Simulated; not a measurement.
# CH on As (001), part 2 of 4

This session takes As and sets out to cut and relax a (001) slab, then find where and how strongly CH adsorbs.

DFT PBE+D3(BJ), scalar-relativistic, plane waves, PAW.

### Step 4. Variant: xc lda, chi_scale 0.1, ecutwfc left out

input.yaml

```yaml
crystal:
  lattice:
    - [7.47222893, 0.0, 0.0]
    - [-1.8680572325, 5.4147563222, 0.0]
    - [0.0, 0.0, 22.9707150926]
  atoms:
    - { symbol: As, position: [0.4436757393, 0.7747029571, 0.3700363687] }
    - { symbol: As, position: [0.9436757393, 0.7747029571, 0.3700363687] }
    - { symbol: As, position: [0.1936757393, 0.7747029571, 0.4428136994] }
    - { symbol: As, position: [0.6936757393, 0.7747029571, 0.4428136994] }
    - { symbol: As, position: [0.3063242607, 0.2252970429, 0.4636113347] }
    - { symbol: As, position: [0.8063242607, 0.2252970429, 0.4636113347] }
    - { symbol: As, position: [0.0381941548, 0.1531140157, 0.5375601545] }
    - { symbol: As, position: [0.5381941548, 0.1531140157, 0.5375601545] }
    - { symbol: As, position: [0.4152383729, 0.6617366016, 0.5415080526] }
    - { symbol: As, position: [0.9152383729, 0.6617366016, 0.5415080526] }
    - { symbol: As, position: [0.1304565901, 0.5228491174, 0.6054263575] }
    - { symbol: As, position: [0.6304565901, 0.5228491174, 0.6054263575] }
kpoints:
  mp_grid: { grid: [4, 6, 1] }
hamiltonian:
  xc: lda
  dispersion: d3bj
scf:
  occupations: { method: gaussian, width: 0.1 }
  initial_density: { chi_scale: 0.1 }
output:
  forces: true
  eigenvalues: true
efield:
  axis: 3
  dipole_correction: true
  ramp_width: 0.04
```

On the command line:

```console
dft run input.yaml --threads 2 --pin off --max-ram 6144MiB --backend cpu --events-out ev --progress --plain --runs-dir out
```

Output (excerpt; [...] marks lines left out):

```text
Warning: the engine holds no damping parameters fitted to this dispersion correction and functional, so the run takes those fitted to pbe (hamiltonian.dispersion, under Limitations)
Warning: RAYON_NUM_THREADS=2 ignored (pool sized by the plan → 2); use --threads N
[...]
Pseudopotentials: kind: paw
Pseudopotential: As, paw, valence charge 15, recommended cutoff 420 eV (normal), As.paw
Functional definition: SPW92
[...]
Crystal: 12 atoms, lattice volume = 929.402 Å³
Basis set: ecut = 420 eV, 18177 PW (Γ)
[...]
--- Forces (eV/Å), atoms counted from 1 ---
  atom   1  As     0.00329621     0.04812109     1.22894558
  atom   2  As     0.00329621     0.04812109     1.22894558
  atom   3  As    -0.00148373    -0.26115138    -0.92708283
  atom   4  As    -0.00148373    -0.26115138    -0.92708283
  atom   5  As    -0.00211297     0.19806689     0.40084492
  atom   6  As    -0.00211297     0.19806689     0.40084492
  atom   7  As     0.00030656     0.07910220    -0.19186405
  atom   8  As     0.00030656     0.07910220    -0.19186405
[...]
--- Band table (eV; the first three rows and the last of 14) ---
[...]
```

Wall time 2 min (2 threads of an Arm CPU, shared host); peak memory 1.7 GiB.

```
    run     ending   energy change  gap (eV)  force (eV/Å)  cycles    time
 step 3  converged               -      0.00          0.99       -  31 min
variant  converged  not comparable      0.00          1.23      10   2 min
```

Total energies don't compare across a change of functional; the largest force goes from 0.99 to 1.23 eV/Å.

(Part 2 of 4 ends here.)

Hardware for the timed runs behind this: 2 threads (processor not recorded). The program was a development build.
